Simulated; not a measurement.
# C₇H₉N: a spread of methods and bases, part 2 of 2

Gaussian basis; the settings change from run to run. Earlier steps stand in the parts before.

### 9 SPW92/cc-pVTZ-DK

This run has atoms shaken by 0.03 Å.

Contents of in.yaml:

```yaml
crystal:
  periodic: [false, false, false]
  atoms:
    - {symbol: C, position_ang: [1.038660, -1.298197, 1.114633]}
    - {symbol: C, position_ang: [0.510613, -0.337799, 0.106622]}
    - {symbol: C, position_ang: [1.270619, 0.031076, -1.025024]}
    - {symbol: C, position_ang: [0.804283, 0.927750, -1.963180]}
    - {symbol: C, position_ang: [-0.462950, 1.421067, -1.791675]}
    - {symbol: N, position_ang: [-1.233251, 1.037644, -0.738456]}
    - {symbol: C, position_ang: [-0.794468, 0.262549, 0.183385]}
    - {symbol: C, position_ang: [-1.706569, -0.083457, 1.332983]}
    - {symbol: H, position_ang: [1.045386, -0.816041, 2.139001]}
    - {symbol: H, position_ang: [2.033727, -1.625457, 0.923931]}
    - {symbol: H, position_ang: [0.379961, -2.182490, 1.277967]}
    - {symbol: H, position_ang: [2.322529, -0.339498, -1.088980]}
    - {symbol: H, position_ang: [1.392463, 1.268998, -2.779473]}
    - {symbol: H, position_ang: [-0.894434, 2.147610, -2.467150]}
    - {symbol: H, position_ang: [-2.616330, 0.467851, 1.221399]}
    - {symbol: H, position_ang: [-1.904120, -1.220672, 1.331353]}
    - {symbol: H, position_ang: [-1.252733, 0.182402, 2.317606]}
basis:
  gaussian: {orbitals: cc-pVTZ-DK}
hamiltonian: {xc: {name: SPW92}}
output: {forces: true}
```

On the command line:

```console
> dft run in.yaml --threads 2 --pin off --events-out ev --progress --plain --max-ram 31744MiB --backend cuda --devices 0, --max-vram 18GiB
```

What it wrote (excerpt; [...] marks lines left out):

```text
Functional definition: SPW92
  name "SPW92"
  cite "Dirac, Proc. Camb. Phil. Soc. 26, 376 (1930) doi:10.1017/S0305004100016108"
  cite "Slater, Phys. Rev. 81, 385 (1951) doi:10.1103/PhysRev.81.385"
  cite "Perdew & Wang, Phys. Rev. B 45, 13244 (1992) doi:10.1103/PhysRevB.45.13244"
[...]
1873 factors; their error is unknown
[...]
mean field -8821.51976887 eV, -324.1848720652 hartree, gradient 1.2e-5 eV, S^2 0.000000; 0 other end points of the search recorded, 0 dependent functions left out
[...]
reference -8821.51981203 eV, -324.1848736510 hartree; 29, 29 occupied and 337, 337 virtual orbitals, 1873 factors
Total energy: -8821.51981203 eV, -324.1848736510 hartree
Relativity: scalar
Atom 0 at     1.038660    -1.298197     1.114633 Å, force    -1.592899     0.894431     1.253170 eV/Å
Atom 1 at     0.510613    -0.337799     0.106622 Å, force    -0.017209     0.501388    -1.161507 eV/Å
[...]
Atom 7 at    -1.706569    -0.083457     1.332983 Å, force     1.176764    -1.366873    -0.119912 eV/Å
Atom 8 at     1.045386    -0.816041     2.139001 Å, force     0.043724    -0.224152    -0.641714 eV/Å
Atom 9 at     2.033727    -1.625457     0.923931 Å, force     1.069421    -0.361560    -0.417909 eV/Å
Atom 10 at     0.379961    -2.182490     1.277967 Å, force     0.149298     0.216293    -0.308414 eV/Å
Atom 11 at     2.322529    -0.339498    -1.088980 Å, force    -0.637130     0.035565    -0.061856 eV/Å
Atom 12 at     1.392463     1.268998    -2.779473 Å, force     0.726890     0.210894    -0.841997 eV/Å
Atom 13 at    -0.894434     2.147610    -2.467150 Å, force    -0.260673     0.223332    -0.311500 eV/Å
Atom 14 at    -2.616330     0.467851     1.221399 Å, force    -0.916507     0.349072    -0.126869 eV/Å
Atom 15 at    -1.904120    -1.220672     1.331353 Å, force     0.136923     1.366816     0.128637 eV/Å
Atom 16 at    -1.252733     0.182402     2.317606 Å, force    -0.074115    -0.218594    -0.356454 eV/Å
Dipole moment:     0.356468    -0.206106     0.122274 e Å
```

Run time: 2.3 s. Hardware: 1 × H100 (card shared with other runs) with 2 threads of AMD EPYC 7R13, shared host; peak host memory 0.9 GiB.

Largest force 2.992 eV/Å, dipole 2.06 D.

### 10 PBE0-DH/6-31++G**

This run has charge +1, multiplicity 2, the search for lower states set to light.

Contents of in.yaml:

```yaml
crystal:
  periodic: [false, false, false]
  atoms:
    - {symbol: C, position_ang: [1.018380, -1.257959, 1.135011]}
    - {symbol: C, position_ang: [0.516924, -0.310492, 0.092467]}
    - {symbol: C, position_ang: [1.300748, 0.050009, -0.991877]}
    - {symbol: C, position_ang: [0.807436, 0.930334, -1.940719]}
    - {symbol: C, position_ang: [-0.472302, 1.422957, -1.763316]}
    - {symbol: N, position_ang: [-1.243554, 1.093229, -0.733506]}
    - {symbol: C, position_ang: [-0.768214, 0.247722, 0.176781]}
    - {symbol: C, position_ang: [-1.675985, -0.090726, 1.316248]}
    - {symbol: H, position_ang: [1.029773, -0.794409, 2.125861]}
    - {symbol: H, position_ang: [2.032337, -1.589382, 0.907044]}
    - {symbol: H, position_ang: [0.382393, -2.144910, 1.210038]}
    - {symbol: H, position_ang: [2.300459, -0.361434, -1.091181]}
    - {symbol: H, position_ang: [1.400825, 1.227305, -2.796923]}
    - {symbol: H, position_ang: [-0.902915, 2.116349, -2.480681]}
    - {symbol: H, position_ang: [-2.619104, 0.439114, 1.197056]}
    - {symbol: H, position_ang: [-1.875875, -1.165680, 1.361118]}
    - {symbol: H, position_ang: [-1.231356, 0.187973, 2.276557]}
basis:
  gaussian: {orbitals: "6-31++G**"}
total_charge: 1
magnetization: {spin_polarized: true, initial_magnetization: 1}
hamiltonian: {xc: {name: PBE0-DH}}
scf: {lower_state_search: light}
```

On the command line:

```console
> dft run in.yaml --threads 2 --pin off --events-out ev --progress --plain --max-ram 31744MiB --backend cpu
```

What it wrote (excerpt; [...] marks lines left out):

```text
Functional definition: PBE0-DH
  name "PBE0-DH"
  cite "Brémond & Adamo, J. Chem. Phys. 135, 024106 (2011) doi:10.1063/1.3604569"
  cite "Perdew, Burke & Ernzerhof, Phys. Rev. Lett. 77, 3865 (1996) doi:10.1103/PhysRevLett.77.3865"
[...]
1864 factors; integrals over basis functions are off by at most 1.3e-3 eV
[...]
mean field -8871.90997101 eV, -326.0366778380 hartree, gradient 7.2e-6 eV, S^2 0.786362; 4 other end points of the search recorded, 0 dependent functions left out
8 core orbitals not correlated: weight in the atoms' cores, before any rotation towards them, 1.000 or more for the frozen orbitals, at most 0.000 for the correlated occupied ones
reference -8871.91002269 eV, -326.0366797374 hartree; 21, 20 occupied and 177, 178 virtual orbitals, 1864 factors
second order -36.25921473 eV of doubles, -0.00000000 eV of singles
Total energy: -8876.44242454 eV, -326.2032424329 hartree
```

It took 23 s on 2 threads of AMD EPYC 7R13, shared host; peak memory 0.87 GiB.

⟨S²⟩ 0.786.

### 11 All runs side by side

```csv
level,charge,multiplicity,geometry,functions,energy (eV),time
B2GP-PLYP/def2-TZVP,1,2,relaxed,302,-8880.207,9.5 s
BCCD(T)/def2-SVPD,0,3,relaxed,232,-8860.874,6.1 min
r2SCAN50/def2-SVP,0,1,relaxed,157,-8882.605,26 s
revPBE/aug-cc-pVTZ,0,3,scaled,575,-8888.610,15 s
wPBEh/aug-pcseg-2,0,1,relaxed,575,-8889.247,17 s
wB97/aug-pcseg-2,0,1,relaxed,575,-8897.225,3.8 s
RPBE/pcseg-2,0,1,shaken,366,-8900.996,2 s
SPW92/cc-pVTZ-DK,0,1,shaken,366,-8821.520,2.3 s
PBE0-DH/6-31++G**,1,2,relaxed,206,-8876.442,23 s
```

### 12 Results

What follows sums up all 2 parts.

| quantity | value |
| --- | --- |
| runs | 9 |
| quickest | RPBE/pcseg-2, 2 s |
| slowest | BCCD(T)/def2-SVPD, 6.1 min |
| spread of total energies, same state and geometry | 14.6 eV |
| dipole, same state and geometry | 2.21 to 2.22 D |

What this shows: BCCD(T)/def2-SVPD took 181 times as long as RPBE/pcseg-2. The jobs differ in tasks and options as well as level. Total energies at one charge and spin differ by 15 eV between levels, so only differences within one level mean anything. 
